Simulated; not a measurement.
# Bi: one candidate structure

Aim: relax Bi from this start, samarium (9R) type (R-3m, No. 166), and see where it ends.

Computed with an electronic-structure code (DFT PBEsol, scalar-relativistic, plane waves, PAW, unless a step's input says otherwise).

**Experimental background.**

The bulk lattice constants in the hexagonal setting are a = 4.546 ± 0.0005 Å and c = 11.862 ± 0.001 Å, from earlier X-ray diffraction on a single crystal at room temperature, quoted in [7]. Thermal expansion makes them larger than those of a static lattice, by roughly 0.3% in a and 0.5% in c. The two atoms of the primitive cell lie 5.54 Å apart along the trigonal axis at room temperature, a literature value quoted in [1]; this is not the shortest Bi–Bi distance.

An 80 nm epitaxial film on Si(111) gave a mean a of 4.545 Å (standard deviation 0.0096 Å) and a mean c of 11.870 Å (0.0015 Å) [7]. Another film on Si(111) gave c = 11.86 ± 0.01 Å [6]. Scanning tunnelling microscopy on a Bi(111) film shows bilayer steps of 4.0 Å [9], in keeping with c/3.

Shubnikov–de Haas oscillations of an undoped single crystal at 2 K have a frequency of 6.352 T for the T-point hole pocket, with the field along the trigonal axis [2]. The hole Fermi energy derived from them is 11.5 meV, and the hole concentration 2.93 × 10¹⁷ cm⁻³ [2]. The overlap between the L-point electron band and the T-point hole band is about 37 meV at 4.2 K, as quoted in [2].

Raman spectra of a bulk crystal show the Eg mode at 70 cm⁻¹ and the A1g mode at 97 cm⁻¹ [4]. Coherent phonons in a 16 nm polycrystalline film at room temperature give 2.93 THz for A1g [10], or about 98 cm⁻¹. At room temperature anharmonicity lowers this mode by a few cm⁻¹ from its harmonic frequency. Earlier powder values are 69.0 and 94.5 cm⁻¹, quoted in [5], and a 40 nm evaporated film gave 69 and 94 cm⁻¹ [3]; both A1g values are somewhat low against the usual 97–98 cm⁻¹.

The extreme-ultraviolet reflectivity of a (0001) crystal peaks 0.6 eV above the Fermi level, which is placed at a photon energy of 24 eV; a calculation ties this peak to the energy where the empty states are densest [1]. The next large peak lies 3.10 ± 0.01 eV higher and is assigned to the deeper 5d level [1]. Tabulated levels quoted there, relative to the Fermi level, are −24.4 ± 0.6 eV (5d5/2) and −26.5 ± 0.5 eV (5d3/2) [1]; their difference of 2.1 eV is too uncertain to test the splitting, which is usually put near 3 eV.

In photoemission, a 12-bilayer Bi(111) film on InAs(111)A has a surface resonance 2 eV below the Fermi level at normal emission [11].

The remaining values are doubtful guides to the bulk. Evaporated films of 5–20 nm have modes at 73 and 98 cm⁻¹, a rise ascribed to phonon confinement in small grains [3]. Strained films on Si(111) give 72.7–75.8 cm⁻¹ for Eg and 98.7–101.0 cm⁻¹ for A1g, taken as a sign of departure from the rhombohedral structure [5], though higher frequencies alone do not prove a change of symmetry. A 4 nm Bi(110) film on sapphire has a slightly compressed mean layer spacing of 3.24 Å [8].

Sources

[1] "Coherent energy exchange between carriers and phonons in Peierls-distorted bismuth unveiled by broadband XUV pulses" (2021, arXiv:2103.03137)
[2] "P-type doping of elemental bismuth with indium, gallium and tin: a novel doping mechanism in solids" (2014, arXiv:1409.4358)
[3] "Raman Signal Reveals the Rhombohedral Crystallographic Structure in Ultra-thin Layers of Bismuth Thermally Evaporated on Amorphous Substrate" (2021, arXiv:2103.09400)
[4] "Method of Mechanical Exfoliation of Bismuth with Micro-Trench Structures" (2023, arXiv:2311.01321)
[5] "The Crystalline Structure of Thin Bismuth Layers Grown on Silicon (111) Substrates" (2022, doi:10.3390/ma15144847)
[6] "Phase-Selective Epitaxy of Trigonal and Orthorhombic Bismuth Thin Films on Si (111)" (2023, doi:10.3390/nano13142143)
[7] "Structural properties of Bi thin film grown on Si (111) by quasi-van der Waals epitaxy" (2022, doi:10.1038/s41598-022-06472-5)
[8] "Controlling the growth of Bi(110) and Bi(111) films on an insulating substrate" (2016, arXiv:1611.04556)
[9] "Surface Landau levels and spin states in bismuth (111) ultrathin films" (2016, doi:10.1038/ncomms10814)
[10] "Ultrafast scattering dynamics of coherent phonons in Bi$_{1-x}$Sb$_{x}$ in the Weyl semimetal phase" (2021, arXiv:2102.02397)
[11] "Bi monocrystal formation on InAs(111)A and B substrates" (2018, arXiv:1807.00306)

This is context; the session makes no direct comparison.

## 1. The starting structure

Symmetry: R-3m, No. 166, trigonal system. Conventional cell: a = 3.852 Å, b = 3.852 Å, c = 27.928 Å, α = 90.00°, β = 90.00°, γ = 120.00°. Bi (site symmetry -3m) has 12 Bi at 3.82 to 3.85 Å as nearest neighbours. Bi (site symmetry 3m) is surrounded by 12 Bi at 3.82 to 3.85 Å.

Coordinates:

```xyz
3
Lattice="1.9262 1.1121 9.3094 -1.9262 1.1121 9.3094 0.0000 -2.2242 9.3094" Properties=species:S:1:pos:R:3 pbc="T T T"
Bi    0.0000    0.0000    0.0000
Bi    0.0000    0.0000    6.2062
Bi    0.0000    0.0000   21.7219
```

## 2. Quick check of gap, pressure and forces

input.yaml

```yaml
crystal:
  lattice:
    - [1.9262338681, 1.1121116422, 9.3093674181]
    - [-1.9262338681, 1.1121116422, 9.3093674181]
    - [0.0, -2.2242232846, 9.3093674181]
  atoms:
    - { symbol: Bi, position: [0.0, 0.0, 0.0] }
    - { symbol: Bi, position: [0.22222, 0.22222, 0.22222] }
    - { symbol: Bi, position: [0.77778, 0.77778, 0.77778] }
basis:
  ecutwfc: 420
kpoints:
  mp_grid: { grid: [6, 6, 6] }
hamiltonian:
  xc: pbesol
scf:
  occupations: { method: gaussian, width: 0.1 }
  lower_state_search: "off"
output:
  forces: true
  stress: true
  eigenvalues: true
```

The log of the run, cut to the lines that bear on the results:

```text
Warning: RAYON_NUM_THREADS=1 ignored (pool sized by the plan → 1); use --threads N
[...]
Pseudopotentials: kind: paw
Pseudopotential: Bi, paw, valence charge 15, recommended cutoff 420 eV (normal), Bi.paw
Functional definition: PBEsol
[...]
Crystal: 3 atoms, lattice volume = 119.654 Å³
Basis set: ecut = 420 eV, 2365 PW (Γ), FFT grids on a1−a3, a2−a3, a3, exchange–correlation on 54×54×128 points (8 copies of the dense FFT grid, shifted against one another)
Bands: 27, of which v1, the nominal top of the filled ones, is band 23 counted from 1 (22 counted from 0)
Symmetry: 12 space group operations
Space group: R-3m (ITA 166), of the structure as read, at distance tolerance 4.9e-5 Å
k-points: 32 of 216
[...]
SCF iter   7: F=-36724.664546 eV  HF=-36724.664546 eV  |F-HF|=6.94e-9  |Δ(HF+E_count)|=   1.41e-7  Δρ=2.03e-6  dr2=1.09e-8  ethr=2.22e-10  ⟨swp⟩=5.7  Hψ=4029  notcnv=0
[...]
SCF converged after 7 iterations
Free energy (F): -36724.664546 eV
[...]
E sigma→0 (E₀):  -36724.656518 eV
Entropy (-TS):   -0.016056 eV (-5.352 meV/atom)
Fermi energy:    8.145588 eV
[...]
--- Forces (eV/Å), atoms counted from 1 ---
  atom   1  Bi    -0.00000000     0.00000000    -0.00000000
  atom   2  Bi    -0.00000000     0.00000000    -0.07247891
  atom   3  Bi     0.00000000    -0.00000000     0.07247891
[...]
--- Stress (GPa, compression-positive) ---
       -9.273894      -0.000000      -0.000000
       -0.000000      -9.273894      -0.000000
       -0.000000      -0.000000      -8.425607
  P = ⅓ Tr σ = -8.9911 GPa (-89.911 kbar)
--- Band table (eV; the first three rows and the last of 32) ---
[...]
```

Run time: 3.6 s. Hardware: 1 thread of an x86-64 CPU, shared host; peak memory 0.52 GiB.

Read-out: pressure -9.0 GPa, largest force 0.07 eV/Å, gap on this mesh none (metal). Stress or forces are large, so a loose relaxation on a coarse mesh comes first.

(Continued in part 2 of 3.)
